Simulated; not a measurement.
# BGeNH (doublet): correlated methods under varied settings

What do other methods and options give for BGeNH (doublet) at this geometry, and how long do they take?

Method: the settings change from run to run; program: unnamed code, Gaussian basis.

21 further runs of the same task are left out: 8 that didn't finish, 13 set aside as unsound or not needed. Runs told in other sessions of the task aren't counted.

## (1) The system

The geometry is a PBE0/def2-TZVP stationary point (not a proven minimum) of the parent state, kept for this charge and spin. No spin-orbit coupling is included. The filled d shell of Ge may be among the frozen orbitals whatever the setting's name suggests.

4 atoms, charge 0, spin multiplicity 2.

Atoms are counted from 1 here; the program's logs count them from 0.

Bond lengths: B1–N2 1.364 Å, B1–H4 1.200 Å, N2–Ge3 1.892 Å. Angles: N2–B1–H4 121.9°, B1–N2–Ge3 179.3°.

## (2) HF (ROHF)/cc-pVDZ

in.yaml

```yaml
crystal:
  periodic: [false, false, false]
  atoms:
    - {symbol: B, position_ang: [-0.000019, -0.303817, 0.981005]}
    - {symbol: N, position_ang: [0.000023, -0.228496, -0.380547]}
    - {symbol: Ge, position_ang: [-0.000002, -0.146228, -2.270355]}
    - {symbol: H, position_ang: [-0.000002, 0.678541, 1.669897]}
basis:
  gaussian: {orbitals: cc-pVDZ, fitting: {mean_field: def2-universal-jkfit}}
magnetization: {spin_polarized: false, initial_magnetization: 1}
hamiltonian: {xc: hf, pseudopotentials: {relativity: scalar}}
output: {orbitals: {seedname: orbitals}}
```

On the command line:

```console
$ dft run in.yaml --threads 1 --pin off --events-out ev --progress --plain --max-ram 2393MiB
```

Output:

```text
Functional definition: HF
  name "HF"
  cite "Fock, Z. Phys. 61, 126 (1930) doi:10.1007/BF01340294"
  parent pbe
  exchange = exact_x
  correlation = 0
436 factors; integrals over basis functions are off by at most 2.7e-1 eV
mean field evaluation 1: about -59101.7611 eV, gradient 3.9e1 eV
mean field evaluation 2: about -59100.1144 eV, gradient 4.8e1 eV
mean field evaluation 4: about -59106.6188 eV, gradient 2.4e0 eV
mean field evaluation 8: about -59106.8843 eV, gradient 2.1e-1 eV
mean field evaluation 16: about -59106.5109 eV, gradient 4.5e0 eV
mean field evaluation 32: about -59106.5101 eV, gradient 4.5e0 eV
mean field evaluation 64: about -59101.1819 eV, gradient 2.1e1 eV
mean field evaluation 96: about -59106.8857 eV, gradient 2.4e-3 eV
mean field -59106.88568900 eV, -2172.1379849848 hartree, gradient 6.2e-6 eV, S^2 0.750000; 4 other end points of the search recorded, 0 dependent functions left out
reference -59106.88568900 eV, -2172.1379849848 hartree; 23, 22 occupied and 37, 38 virtual orbitals, 436 factors
Total energy: -59106.88568900 eV, -2172.1379849848 hartree
Relativity: scalar
```

It took 2.2 s on 1 thread of Arm Neoverse V1, shared host.

## (3) HF (ROHF)/cc-pVDZ

in.yaml, as its differences from that of step 2:

```diff
@@ -8,5 +8,6 @@
 basis:
-  gaussian: {orbitals: cc-pVDZ, fitting: {mean_field: def2-universal-jkfit}}
+  gaussian: {orbitals: cc-pVDZ}
 magnetization: {spin_polarized: false, initial_magnetization: 1}
 hamiltonian: {xc: hf, pseudopotentials: {relativity: scalar}}
+scf: {lower_state_search: off}
 output: {orbitals: {seedname: orbitals}}
```

Same command.

Output:

```text
Functional definition: HF
  name "HF"
  cite "Fock, Z. Phys. 61, 126 (1930) doi:10.1007/BF01340294"
  parent pbe
  exchange = exact_x
  correlation = 0
these checks for a lower state are left out or cut short: stability, starts, cluster_reference, orbital_swaps, neighbouring_geometries, increment
640 factors; integrals over basis functions are off by at most 9.0e-4 eV
mean field evaluation 1: about -59101.7263 eV, gradient 3.9e1 eV
mean field evaluation 2: about -59101.7727 eV, gradient 3.9e1 eV
mean field evaluation 4: about -59106.4837 eV, gradient 3.2e0 eV
mean field evaluation 8: about -59106.7662 eV, gradient 1.3e0 eV
mean field evaluation 16: about -59106.8878 eV, gradient 5.1e-5 eV
mean field -59106.88784106 eV, -2172.1380640715 hartree, gradient 2.1e-6 eV, S^2 0.750000; 0 other end points of the search recorded, 0 dependent functions left out
reference -59106.88784106 eV, -2172.1380640715 hartree; 23, 22 occupied and 37, 38 virtual orbitals, 640 factors
Total energy: -59106.88784106 eV, -2172.1380640715 hartree
Relativity: scalar
Checks for a lower state left out: stability, starts, cluster_reference, orbital_swaps, neighbouring_geometries, increment
```

It took 0.78 s on 1 thread of Arm Neoverse V1, shared host.

## (4) MP2 on ROHF/STO-3G

in.yaml, as its differences from that of step 3:

```diff
@@ -8,6 +8,4 @@
 basis:
-  gaussian: {orbitals: cc-pVDZ}
+  gaussian: {orbitals: STO-3G}
 magnetization: {spin_polarized: false, initial_magnetization: 1}
-hamiltonian: {xc: hf, pseudopotentials: {relativity: scalar}}
-scf: {lower_state_search: off}
-output: {orbitals: {seedname: orbitals}}
+correlation: {method: mp2, electrons: valence}
```

Launched as before.

Output:

```text
Functional definition: HF
  name "HF"
  cite "Fock, Z. Phys. 61, 126 (1930) doi:10.1007/BF01340294"
  parent pbe
  exchange = exact_x
  correlation = 0
319 factors; integrals over basis functions are off by at most 6.4e-5 eV
mean field evaluation 1: about -57965.5494 eV, gradient 2.7e1 eV
mean field evaluation 2: about -57965.5816 eV, gradient 2.7e1 eV
mean field evaluation 4: about -57968.6594 eV, gradient 2.7e0 eV
mean field evaluation 8: about -57969.0920 eV, gradient 3.5e-1 eV
mean field evaluation 16: about -57968.9850 eV, gradient 1.0e0 eV
mean field evaluation 32: about -57969.0428 eV, gradient 1.5e0 eV
mean field -57969.09383956 eV, -2130.3249057408 hartree, gradient 1.3e-6 eV, S^2 0.750000; 6 other end points of the search recorded, 0 dependent functions left out
unrestricted determinant -57970.28880386 eV, -2130.3688198688 hartree, S^2 1.3692
11 core orbitals not correlated: weight in the atoms' cores, before any rotation towards them, 1.000 or more for the frozen orbitals, at most 0.000 for the correlated occupied ones
reference -57969.09383956 eV, -2130.3249057408 hartree; 12, 11 occupied and 6, 7 virtual orbitals, 319 factors
second order -4.90294286 eV of doubles, -0.02928154 eV of singles
Total energy: -57974.02606396 eV, -2130.5061616444 hartree
```

It took 0.63 s on 1 thread of Arm Neoverse V1, shared host.

## (5) CASSCF(5,3)/6-31G

in.yaml, as its differences from that of step 4:

```diff
@@ -8,4 +8,4 @@
 basis:
-  gaussian: {orbitals: STO-3G}
+  gaussian: {orbitals: 6-31G}
 magnetization: {spin_polarized: false, initial_magnetization: 1}
-correlation: {method: mp2, electrons: valence}
+correlation: {active_space: {window: {electrons: 5, orbitals: 3}}}
```

Launched as before.

Output:

```text
Functional definition: HF
  name "HF"
  cite "Fock, Z. Phys. 61, 126 (1930) doi:10.1007/BF01340294"
  parent pbe
  exchange = exact_x
  correlation = 0
540 factors; integrals over basis functions are off by at most 5.1e-4 eV
mean field evaluation 1: about -58626.8102 eV, gradient 3.8e1 eV
mean field evaluation 2: about -58626.8537 eV, gradient 3.8e1 eV
mean field evaluation 4: about -58630.9139 eV, gradient 3.0e0 eV
mean field evaluation 8: about -58631.1013 eV, gradient 1.1e0 eV
mean field evaluation 16: about -58631.2184 eV, gradient 9.6e-6 eV
mean field evaluation 32: about -58631.0668 eV, gradient 4.4e-1 eV
mean field evaluation 64: about -58631.2174 eV, gradient 1.2e-1 eV
mean field -58631.21840648 eV, -2154.6575347711 hartree, gradient 2.7e-6 eV, S^2 0.750000; 6 other end points of the search recorded, 0 dependent functions left out
reference -58631.21840648 eV, -2154.6575347711 hartree; 23, 22 occupied and 26, 27 virtual orbitals, 540 factors
state -58631.21840648 eV, -2154.6575347711 hartree
Total energy: -58631.21840648 eV, -2154.6575347711 hartree
```

Wall time 4.1 s (1 thread of Arm Neoverse V1, shared host).

From the report: 3 determinants; active occupations 2.00, 2.00, 1.00. With so small a space the active step adds no correlation: the energy is the mean field's.

## (6) NEVPT4(SD)(7,4)/STO-3G

in.yaml, as its differences from that of step 5:

```diff
@@ -8,4 +8,4 @@
 basis:
-  gaussian: {orbitals: 6-31G}
+  gaussian: {orbitals: STO-3G}
 magnetization: {spin_polarized: false, initial_magnetization: 1}
-correlation: {active_space: {window: {electrons: 5, orbitals: 3}}}
+correlation: {method: fic_nevpt4_sd, electrons: all, active_space: {window: {electrons: 7, orbitals: 4}, states: [{multiplicity: 2, weights: [0.5, 1, 0.5]}]}}
```

The command is unchanged.

Output:

```text
Functional definition: HF
  name "HF"
  cite "Fock, Z. Phys. 61, 126 (1930) doi:10.1007/BF01340294"
  parent pbe
  exchange = exact_x
  correlation = 0
407 factors; integrals over basis functions are off by at most 3.5e-8 eV
mean field evaluation 1: about -57965.5472 eV, gradient 2.7e1 eV
mean field evaluation 2: about -57965.5849 eV, gradient 2.7e1 eV
mean field evaluation 4: about -57968.6598 eV, gradient 2.7e0 eV
mean field evaluation 8: about -57969.0923 eV, gradient 3.4e-1 eV
mean field evaluation 16: about -57968.9844 eV, gradient 1.0e0 eV
mean field evaluation 32: about -57968.9091 eV, gradient 1.7e-5 eV
mean field -57969.09404976 eV, -2130.3249134653 hartree, gradient 2.2e-6 eV, S^2 0.750000; 7 other end points of the search recorded, 0 dependent functions left out
reference -57969.09404976 eV, -2130.3249134653 hartree; 23, 22 occupied and 6, 7 virtual orbitals, 407 factors
state -57967.57847698 eV, -2130.2692171931 hartree
state -57964.58814778 eV, -2130.1593246219 hartree
state -57964.45210224 eV, -2130.1543250405 hartree
state -57967.57847698 eV, -2130.2692171931 hartree; corrected -57975.17172673 eV, -2130.5482639747 hartree
state -57964.58814778 eV, -2130.1593246219 hartree; corrected -57969.58318535 eV, -2130.3428888669 hartree
state -57964.45210224 eV, -2130.1543250405 hartree; corrected -57971.53615852 eV, -2130.4146593073 hartree
WARN: 1 active orbitals are nearly empty or full. The corrections depend on them more than the energy does, and are more stable in an active space without them
Total energy: -57971.46856399 eV, -2130.4121752540 hartree
```

Run time: 1.6 s. Hardware: 1 thread of Arm Neoverse V1, shared host.

From the report: 4 determinants; active occupations (of the averaged states) 2.00, 1.75, 1.75, 1.50. The report marks this result as in doubt.

## (7) MP2 on UHF/cc-pVDZ

in.yaml

```yaml
crystal:
  periodic: [false, false, false]
  atoms:
    - {symbol: B, position_ang: [-0.000019, -0.303817, 0.981005]}
    - {symbol: N, position_ang: [0.000023, -0.228496, -0.380547]}
    - {symbol: Ge, position_ang: [-0.000002, -0.146228, -2.270355]}
    - {symbol: H, position_ang: [-0.000002, 0.678541, 1.669897]}
basis:
  gaussian: {orbitals: cc-pVDZ}
magnetization: {spin_polarized: true, initial_magnetization: 1}
correlation: {method: mp2, electrons: valence}
```

Same command.

Output:

```text
Functional definition: HF
  name "HF"
  cite "Fock, Z. Phys. 61, 126 (1930) doi:10.1007/BF01340294"
  parent pbe
  exchange = exact_x
  correlation = 0
640 factors; integrals over basis functions are off by at most 9.0e-4 eV
mean field evaluation 1: about -58634.9199 eV, gradient 2.8e1 eV
mean field evaluation 2: about -58634.9702 eV, gradient 2.8e1 eV
mean field evaluation 4: about -58639.9242 eV, gradient 3.4e0 eV
mean field evaluation 8: about -58640.8327 eV, gradient 8.8e-1 eV
mean field evaluation 16: about -58640.8762 eV, gradient 2.0e-6 eV
mean field evaluation 32: about -58638.3353 eV, gradient 8.2e0 eV
mean field evaluation 64: about -58640.0597 eV, gradient 2.5e0 eV
mean field evaluation 96: about -58633.5312 eV, gradient 3.5e1 eV
mean field -58640.87618108 eV, -2155.0124514412 hartree, gradient 2.3e-6 eV, S^2 1.241279; 6 other end points of the search recorded, 0 dependent functions left out
11 core orbitals not correlated: weight in the atoms' cores, before any rotation towards them, 1.000 or more for the frozen orbitals, at most 0.000 for the correlated occupied ones
reference -58640.87618108 eV, -2155.0124514412 hartree; 12, 11 occupied and 37, 38 virtual orbitals, 640 factors
second order -7.89191303 eV of doubles, -0.00000000 eV of singles
Total energy: -58648.76809411 eV, -2155.3024738957 hartree
```

It took 3.9 s on 1 thread of Arm Neoverse V1, shared host.

From the report: ⟨S²⟩ of the determinant 1.241 (pure doublet: 0.75).

## (8) BCCD on UHF/6-31G

in.yaml, as its differences from that of step 7:

```diff
@@ -8,4 +8,5 @@
 basis:
-  gaussian: {orbitals: cc-pVDZ}
+  gaussian: {orbitals: 6-31G}
 magnetization: {spin_polarized: true, initial_magnetization: 1}
-correlation: {method: mp2, electrons: valence}
+correlation: {method: bccd, electrons: outside_noble_gas}
+scf: {lower_state_search: full}
```

Launched as before.

Output:

```text
Functional definition: HF
  name "HF"
  cite "Fock, Z. Phys. 61, 126 (1930) doi:10.1007/BF01340294"
  parent pbe
  exchange = exact_x
  correlation = 0
540 factors; integrals over basis functions are off by at most 5.1e-4 eV
mean field evaluation 1: about -58626.6527 eV, gradient 2.7e1 eV
mean field evaluation 2: about -58626.6961 eV, gradient 2.7e1 eV
mean field evaluation 4: about -58631.0801 eV, gradient 3.3e0 eV
mean field evaluation 8: about -58631.8394 eV, gradient 6.9e-1 eV
mean field evaluation 16: about -58631.8701 eV, gradient 1.8e-6 eV
mean field evaluation 32: about -58631.5252 eV, gradient 2.3e0 eV
mean field evaluation 64: about -58626.9978 eV, gradient 1.2e1 eV
mean field evaluation 96: about -58523.2284 eV, gradient 1.4e2 eV
mean field evaluation 128: about -58631.2861 eV, gradient 1.5e0 eV
mean field evaluation 160: about -58593.9960 eV, gradient 6.2e1 eV
mean field evaluation 192: about -58631.2329 eV, gradient 9.9e-2 eV
mean field evaluation 224: about -58631.1822 eV, gradient 8.8e-2 eV
mean field evaluation 256: about -58631.0808 eV, gradient 6.0e-1 eV
mean field evaluation 288: about -58631.2323 eV, gradient 1.5e-1 eV
mean field evaluation 320: about -58631.2376 eV, gradient 3.4e-3 eV
mean field evaluation 352: about -58628.2628 eV, gradient 5.2e-1 eV
mean field evaluation 384: about -58628.1344 eV, gradient 4.8e0 eV
mean field evaluation 416: about -58630.2602 eV, gradient 4.2e-1 eV
mean field evaluation 448: about -58629.7320 eV, gradient 2.8e0 eV
mean field evaluation 480: about -58630.1649 eV, gradient 7.7e-1 eV
mean field evaluation 512: about -58628.3884 eV, gradient 5.8e-4 eV
mean field evaluation 544: about -58631.1145 eV, gradient 2.4e-1 eV
mean field evaluation 576: about -58629.0715 eV, gradient 6.1e-2 eV
mean field evaluation 608: about -58628.3884 eV, gradient 1.9e-3 eV
mean field evaluation 640: about -58631.1697 eV, gradient 3.0e-1 eV
mean field -58631.87010268 eV, -2154.6814841645 hartree, gradient 3.8e-6 eV, S^2 1.240741; 20 other end points of the search recorded, 0 dependent functions left out
determinant -58631.87010268 eV, -2154.6814841645 hartree, with singles and doubles -58637.77853245 eV, -2154.8986149538 hartree
determinant -58631.23763103 eV, -2154.6582412600 hartree, with singles and doubles -58637.44979196 eV, -2154.8865339637 hartree
determinant -58631.23381035 eV, -2154.6581008527 hartree, with singles and doubles -58637.58057343 eV, -2154.8913400938 hartree
determinant -58631.10469481 eV, -2154.6533559442 hartree, with singles and doubles -58637.47348944 eV, -2154.8874048299 hartree
determinant -58630.58298554 eV, -2154.6341834820 hartree, with singles and doubles -58636.85258963 eV, -2154.8645871828 hartree
determinant -58630.47156081 eV, -2154.6300886988 hartree, with singles and doubles -58637.58826279 eV, -2154.8916226726 hartree
determinant -58629.07166401 eV, -2154.5786434402 hartree, with singles and doubles -58633.88735195 eV, -2154.7556167078 hartree
determinant -58628.38838668 eV, -2154.5535334616 hartree, with singles and doubles -58632.93462175 eV, -2154.7206045188 hartree
determinant -58631.87010268 eV, -2154.6814841645 hartree, with singles and doubles -58637.81581803 eV, -2154.8999851734 hartree
determinant -58631.23763103 eV, -2154.6582412600 hartree, with singles and doubles -58637.46599967 eV, -2154.8871295858 hartree
determinant -58631.23381035 eV, -2154.6581008527 hartree, with singles and doubles -58637.68824565 eV, -2154.8952969749 hartree
determinant -58631.10469481 eV, -2154.6533559442 hartree, with singles and doubles -58637.47579976 eV, -2154.8874897327 hartree
determinant -58630.47156081 eV, -2154.6300886988 hartree, with singles and doubles -58637.67461572 eV, -2154.8947960841 hartree
16 core orbitals not correlated: weight in the atoms' cores, before any rotation towards them, 0.997 or more for the frozen orbitals, at most 0.002 for the correlated occupied ones
reference -58631.87010268 eV, -2154.6814841645 hartree; 7, 6 occupied and 26, 27 virtual orbitals, 540 factors
second order -4.84809359 eV of doubles, -0.00000000 eV of singles
cycle   1  -5.86465256 eV  change    8.1e-2 eV  update   5.0e-2
cycle   2  -5.92088076 eV  change   -5.6e-2 eV  update   1.9e-2
cycle   3  -5.89159107 eV  change    2.9e-2 eV  update   1.2e-2
cycle   4  -5.87432284 eV  change    1.7e-2 eV  update   7.5e-3
cycle   5  -5.87073754 eV  change    3.6e-3 eV  update   4.4e-3
cycle   6  -5.87159488 eV  change   -8.6e-4 eV  update   2.7e-3
cycle   7  -5.87231300 eV  change   -7.2e-4 eV  update   1.7e-3
cycle   8  -5.87307637 eV  change   -7.6e-4 eV  update   1.2e-3
cycle   9  -5.87285115 eV  change    2.3e-4 eV  update   6.5e-4
cycle  10  -5.87276009 eV  change    9.1e-5 eV  update   3.3e-4
cycle  11  -5.87270836 eV  change    5.2e-5 eV  update   1.7e-4
cycle  12  -5.87253332 eV  change    1.8e-4 eV  update   8.7e-5
cycle  13  -5.87250399 eV  change    2.9e-5 eV  update   5.0e-5
cycle  14  -5.87244930 eV  change    5.5e-5 eV  update   2.7e-5
cycle  15  -5.87245840 eV  change   -9.1e-6 eV  update   1.2e-5
cycle  16  -5.87246115 eV  change   -2.8e-6 eV  update   5.4e-6
Total energy: -58637.74256383 eV, -2154.8972931314 hartree
```

Run time: 16 s. Hardware: 1 thread of Arm Neoverse V1, shared host.

From the report: ⟨S²⟩ of the determinant 1.241 (pure doublet: 0.75); correlation -5.8725 eV; largest double amplitude 0.10.

[end of part 1 of 2]
